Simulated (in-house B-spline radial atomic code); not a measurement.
**Ac⁷¹⁺: excited configurations**

Wanted: excitation energies of Ac⁷¹⁺ as differences of total energies (ΔSCF).

The numbers are computed with in-house B-spline radial atomic code version 1 (Dirac-Hartree-Fock, average of configuration, Fermi nucleus, basis-set limit), except any that are marked as measured or tabulated.

**1. The atom as given**

| Property | Result |
| --- | --- |
| element | actinium (Z = 89) |
| charge | +71 |
| electrons | 18 |
| configuration | [Ne] 3s2 3p6 |
| Hamiltonian | Dirac-Coulomb |
| nucleus | Fermi, rms radius 5.670 fm |

The outer shells:

[Ne] 3s2 3p6
```
[Ne] core
3s [↑↓]
3p [↑↓][↑↓][↑↓]
```

Input settings:

```ini
Z = 89
electrons = 18.0
configuration = [Ne] 3s2 3p6
hamiltonian = dirac
method = hf
spin_polarised = False
nucleus = fermi
rms_radius = 5.669742287528599
mass_number = 227
atomic_mass = 227.027750594
speed_of_light = 137.035999084
```

From the earlier run of the reference: total energy -19769.060230 hartree. Levels, eight at most:

```
orbital  occupation  energy (eV)  <r> (bohr)
  1s1/2           2    -113534.8     0.01433
  2s1/2           2     -25837.4     0.05891
  2p1/2           2     -25123.8     0.04793
  2p3/2           4     -21815.4     0.05741
  3s1/2           2     -10149.9      0.1458
  3p1/2           2     -9859.00      0.1364
  3p3/2           4     -8986.27      0.1509
```

**2. Configuration [Ne] 3s2 3p5 6s1**

Settings: those of step 1 with these lines changed.

```diff
@@ -2,3 +2,3 @@
 electrons = 18.0
-configuration = [Ne] 3s2 3p6
+configuration = [Ne] 3s2 3p5 6s1
 hamiltonian = dirac
```

Main fields of the result record, rounded:

```text
{
  "status": "converged",
  "scf [iteration, energy, orbital gradient]": [
    [1, -19449.351198, 18.6],
    [2, -19509.6162235, 0.65],
    [3, -19509.695512, 0.311],
    [4, -19509.7137345, 0.149],
    [5, -19509.7191617, 0.00639],
    [6, -19509.719171, 1.25e-05],
    [7, -19509.719171, 9.44e-08]
  ],
  "energy [hartree]": {"total": -19509.719171, "kinetic": 24485.1922439, "nuclear": -45588.28594, "coulomb": 1807.74142259, "exact_exchange": -214.366897502},
  "breit [hartree]": {"gaunt": 30.71065, "retardation": -2.875869, "frequency_dependence": -0.79379},
  "qed [hartree]": {"self_energy": 29.14949, "uehling": -6.956649, "wichmann_kroll": 0.3559703},
  "recoil [hartree]": 0.03263028,
  "total_with_corrections [hartree]": -19460.0967385,
  "orbitals [hartree, bohr; first row names the columns]": [
    ["name", "occ", "eps", "<r>"],
    ["1s1/2", 2.0, -4179.3372, 0.014328],
    ["2s1/2", 2.0, -955.23628, 0.058858],
    ["2p1/2", 2.0, -929.1844, 0.047923],
    ["2p3/2", 4.0, -807.38488, 0.05741],
    ["3s1/2", 2.0, -376.58544, 0.14533],
    ["3p1/2", 1.6667, -366.439, 0.13584],
    ["3p3/2", 3.3333, -334.15266, 0.15021],
    ["6s1/2", 1.0, -81.544706, 0.66152]
  ],
  "sum_r [bohr^k]": {"-1": 512.3382, "1": 2.151154, "2": 0.6919654},
  "energy_minus_base [hartree]": 259.341059,
  "energy_minus_base_with_corrections [hartree]": 258.853878
}
```

Run time: 0.27 s. Hardware: 1 thread, shared host.

energy_minus_base is the energy less that of the reference run.

**3. Run with [He] 2s2 2p5 3s2 3p6 5f1**

Settings: those of step 2 with these lines changed.

```diff
@@ -2,3 +2,3 @@
 electrons = 18.0
-configuration = [Ne] 3s2 3p5 6s1
+configuration = [He] 2s2 2p5 3s2 3p6 5f1
 hamiltonian = dirac
```

Main fields:

```text
{
  "status": "converged",
  "scf [iteration, energy, orbital gradient]": [
    [1, -18972.9478223, 17.2],
    [2, -19033.1959013, 0.764],
    [3, -19033.2476792, 0.369],
    [4, -19033.2597732, 0.178],
    [5, -19033.2634572, 0.00613],
    [6, -19033.2634613, 1.75e-05],
    [7, -19033.2634613, 2.99e-07]
  ],
  "energy [hartree]": {"total": -19033.2634613, "kinetic": 23913.4503135, "nuclear": -44465.9508253, "coulomb": 1719.14114413, "exact_exchange": -199.904093669},
  "breit [hartree]": {"gaunt": 28.77971, "retardation": -2.668173, "frequency_dependence": -0.7130913},
  "qed [hartree]": {"self_energy": 28.99531, "uehling": -6.93994, "wichmann_kroll": 0.3549228},
  "recoil [hartree]": 0.03261225,
  "total_with_corrections [hartree]": -18985.4221094,
  "orbitals [hartree, bohr; first row names the columns]": [
    ["name", "occ", "eps", "<r>"],
    ["1s1/2", 2.0, -4190.7949, 0.014322],
    ["2s1/2", 2.0, -960.37049, 0.058691],
    ["2p1/2", 1.6667, -936.55438, 0.04786],
    ["2p3/2", 3.3333, -813.87261, 0.057328],
    ["3s1/2", 2.0, -377.98747, 0.14474],
    ["3p1/2", 2.0, -367.75924, 0.13504],
    ["3p3/2", 4.0, -335.07729, 0.14937],
    ["5f5/2", 0.42857, -106.39248, 0.42249],
    ["5f7/2", 0.57143, -105.81107, 0.42564]
  ],
  "sum_r [bohr^k]": {"-1": 499.7275, "1": 1.998183, "2": 0.4260603},
  "energy_minus_base [hartree]": 735.796769,
  "energy_minus_base_with_corrections [hartree]": 733.528507
}
```

Run time: 0.41 s. Hardware: 1 thread, shared host.

**4. [He] 2s2 2p5 3s2 3p6 6s1**

Settings: those of step 3 with these lines changed.

```diff
@@ -2,3 +2,3 @@
 electrons = 18.0
-configuration = [He] 2s2 2p5 3s2 3p6 5f1
+configuration = [He] 2s2 2p5 3s2 3p6 6s1
 hamiltonian = dirac
```

Main fields:

```text
{
  "status": "converged",
  "scf [iteration, energy, orbital gradient]": [
    [1, -18948.616344, 17.2],
    [2, -19008.8341693, 0.763],
    [3, -19008.8885479, 0.369],
    [4, -19008.9012281, 0.178],
    [5, -19008.9050813, 0.00625],
    [6, -19008.9050859, 1.69e-05],
    [7, -19008.9050859, 2.88e-07]
  ],
  "energy [hartree]": {"total": -19008.9050859, "kinetic": 23900.6117302, "nuclear": -44413.2829437, "coulomb": 1703.68283037, "exact_exchange": -199.916702753},
  "breit [hartree]": {"gaunt": 28.82373, "retardation": -2.674119, "frequency_dependence": -0.7127469},
  "qed [hartree]": {"self_energy": 29.04654, "uehling": -6.951977, "wichmann_kroll": 0.3555067},
  "recoil [hartree]": 0.03253346,
  "total_with_corrections [hartree]": -18960.9856178,
  "orbitals [hartree, bohr; first row names the columns]": [
    ["name", "occ", "eps", "<r>"],
    ["1s1/2", 2.0, -4191.5961, 0.014322],
    ["2s1/2", 2.0, -961.3243, 0.058692],
    ["2p1/2", 1.6667, -937.46711, 0.047863],
    ["2p3/2", 3.3333, -814.80654, 0.05733],
    ["3s1/2", 2.0, -378.92038, 0.14469],
    ["3p1/2", 2.0, -368.68175, 0.13501],
    ["3p3/2", 4.0, -335.98143, 0.14932],
    ["6s1/2", 1.0, -81.701227, 0.6603]
  ],
  "sum_r [bohr^k]": {"-1": 499.136, "1": 2.233884, "2": 0.7090449},
  "energy_minus_base [hartree]": 760.155144,
  "energy_minus_base_with_corrections [hartree]": 757.964999
}
```

It took 0.27 s on 1 thread, shared host.

**5. Run with [Ne] 3s1 3p6 3d1**

Settings: those of step 4 with these lines changed.

```diff
@@ -2,3 +2,3 @@
 electrons = 18.0
-configuration = [He] 2s2 2p5 3s2 3p6 6s1
+configuration = [Ne] 3s1 3p6 3d1
 hamiltonian = dirac
```

Main fields:

```text
{
  "status": "converged",
  "scf [iteration, energy, orbital gradient]": [
    [1, -19650.0270567, 18.2],
    [2, -19710.0512149, 0.671],
    [3, -19710.1513297, 0.32],
    [4, -19710.1740537, 0.152],
    [5, -19710.180715, 0.00736],
    [6, -19710.1807298, 1.13e-05],
    [7, -19710.1807298, 1.6e-07]
  ],
  "energy [hartree]": {"total": -19710.1807298, "kinetic": 24614.9387157, "nuclear": -46012.7985415, "coulomb": 1903.42023544, "exact_exchange": -215.741139342},
  "breit [hartree]": {"gaunt": 31.0699, "retardation": -2.964703, "frequency_dependence": -0.8280107},
  "qed [hartree]": {"self_energy": 28.67198, "uehling": -6.83215, "wichmann_kroll": 0.3500135},
  "recoil [hartree]": 0.03202683,
  "total_with_corrections [hartree]": -19660.6816713,
  "orbitals [hartree, bohr; first row names the columns]": [
    ["name", "occ", "eps", "<r>"],
    ["1s1/2", 2.0, -4172.6952, 0.014329],
    ["2s1/2", 2.0, -948.71695, 0.058948],
    ["2p1/2", 2.0, -922.87223, 0.047921],
    ["2p3/2", 4.0, -801.19504, 0.057417],
    ["3s1/2", 1.0, -373.01096, 0.14578],
    ["3p1/2", 2.0, -361.71091, 0.13641],
    ["3p3/2", 4.0, -329.64544, 0.15099],
    ["3d3/2", 0.4, -318.29902, 0.12855],
    ["3d5/2", 0.6, -311.36442, 0.1329]
  ],
  "sum_r [bohr^k]": {"-1": 517.1058, "1": 1.625763, "2": 0.224111},
  "energy_minus_base [hartree]": 58.8795002,
  "energy_minus_base_with_corrections [hartree]": 58.2689452
}
```

Wall time 0.4 s (1 thread, shared host).

Radial density 4πr²n(r) and radial functions P(r) = rR(r):

```
r (bohr)      4πr²n    3s1/2   3d5/2
0.000994      18.62   0.5400  0.0001
 0.00138      28.73   0.6647  0.0001
 0.00192      43.22   0.8044  0.0004
 0.00268      62.79   0.9494  0.0010
 0.00372      86.07   1.0742  0.0025
 0.00518      110.2   1.1443  0.0063
 0.00721      128.5   1.0995  0.0156
  0.0100      133.7   0.8677  0.0377
  0.0140      125.1   0.3634  0.0901
  0.0194      117.4  -0.3854  0.2011
  0.0270      129.8  -1.2394  0.4285
  0.0376      152.9  -1.7678  0.8441
  0.0523      139.5  -1.3865  1.4888
  0.0728      86.72   0.1611  2.2673
   0.101      65.77   2.1139  2.8157
   0.141      68.05   2.9728  2.6503
   0.196      33.24   2.0792  1.7001
   0.273      4.725   0.7195  0.6370
   0.380     0.1333   0.1036  0.1134
   0.528  0.0004416   0.0047  0.0073
```

Clear maxima of the radial density (full grid of the record): 0.010, 0.044, 0.12 bohr.

X-ray form factor of the spherical density:

| sinθ/λ (1/Å) | f (electrons) |
| --- | --- |
| 0 | 18.000 |
| 0.1 | 17.983 |
| 0.2 | 17.934 |
| 0.3 | 17.852 |
| 0.4 | 17.739 |
| 0.6 | 17.421 |
| 0.8 | 16.991 |
| 1 | 16.464 |
| 1.4 | 15.185 |
| 1.8 | 13.732 |
| 2.5 | 11.186 |
| 4 | 7.356 |
| 6 | 5.203 |

**6. Configuration [Ne] 3s2 3p5 6g1**

Settings: those of step 5 with these lines changed.

```diff
@@ -2,3 +2,3 @@
 electrons = 18.0
-configuration = [Ne] 3s1 3p6 3d1
+configuration = [Ne] 3s2 3p5 6g1
 hamiltonian = dirac
```

Main fields:

```text
{
  "status": "converged",
  "scf [iteration, energy, orbital gradient]": [
    [1, -19440.1469009, 18.6],
    [2, -19500.5742529, 0.65],
    [3, -19500.6497641, 0.312],
    [4, -19500.6671559, 0.15],
    [5, -19500.6723512, 0.00621],
    [6, -19500.6723598, 1.2e-05],
    [7, -19500.6723598, 9.75e-08]
  ],
  "energy [hartree]": {"total": -19500.6723598, "kinetic": 24464.1079465, "nuclear": -45558.8735199, "coulomb": 1808.22434131, "exact_exchange": -214.131127674},
  "breit [hartree]": {"gaunt": 30.65912, "retardation": -2.868244, "frequency_dependence": -0.7945904},
  "qed [hartree]": {"self_energy": 29.09976, "uehling": -6.944917, "wichmann_kroll": 0.3554018},
  "recoil [hartree]": 0.03262314,
  "total_with_corrections [hartree]": -19451.1332108,
  "orbitals [hartree, bohr; first row names the columns]": [
    ["name", "occ", "eps", "<r>"],
    ["1s1/2", 2.0, -4179.4658, 0.014328],
    ["2s1/2", 2.0, -955.21347, 0.058856],
    ["2p1/2", 2.0, -929.20471, 0.047919],
    ["2p3/2", 4.0, -807.38096, 0.057405],
    ["3s1/2", 2.0, -376.43514, 0.14533],
    ["3p1/2", 1.6667, -366.31606, 0.13582],
    ["3p3/2", 3.3333, -334.01779, 0.15019],
    ["6g7/2", 0.44444, -72.593513, 0.60325],
    ["6g9/2", 0.55556, -72.421135, 0.60529]
  ],
  "sum_r [bohr^k]": {"-1": 512.0075, "1": 2.093877, "2": 0.6139345},
  "energy_minus_base [hartree]": 268.38787,
  "energy_minus_base_with_corrections [hartree]": 267.817406
}
```

It took 0.46 s on 1 thread, shared host.

**7. The excitation energies**

| net move | configuration | energy above the reference (eV) | with Breit, QED, recoil (eV) | largest <r> (bohr) |
| --- | --- | --- | --- | --- |
| 3s → 3d | [Ne] 3s1 3p6 3d1 | 1602.19 | 1585.58 | 0.151 |
| 3p → 6s | [Ne] 3s2 3p5 6s1 | 7057.03 | 7043.77 | 0.662 |
| 3p → 6g | [Ne] 3s2 3p5 6g1 | 7303.21 | 7287.68 | 0.605 |
| 2p → 5f | [He] 2s2 2p5 3s2 3p6 5f1 | 20022.1 | 19960.3 | 0.426 |
| 2p → 6s | [He] 2s2 2p5 3s2 3p6 6s1 | 20684.9 | 20625.3 | 0.660 |

Quantum defects of the promoted electron, δ = n − ζ/√(−2ε) with ζ = 72 and ε its orbital energy in hartree:

| promotion | δ |
| --- | --- |
| 3p → 6s | 0.362 |
| 3p → 6g | 0.021 |
| 2p → 5f | 0.056 |
| 2p → 6s | 0.367 |

What this shows: At the bottom stands 3s → 3d (1602.19 eV), at the top 2p → 6s (20684.9 eV). 2 of them lie more than 2 % above the ionisation threshold that Koopmans' theorem gives (8986.27 eV), where such states can decay by emitting an electron. Of those tabulated, the defect is largest for 6s (0.37) and least for 6g (0.02); at this charge much of the defect is relativistic. These are averages over configurations, without correlation, not spectroscopic levels.
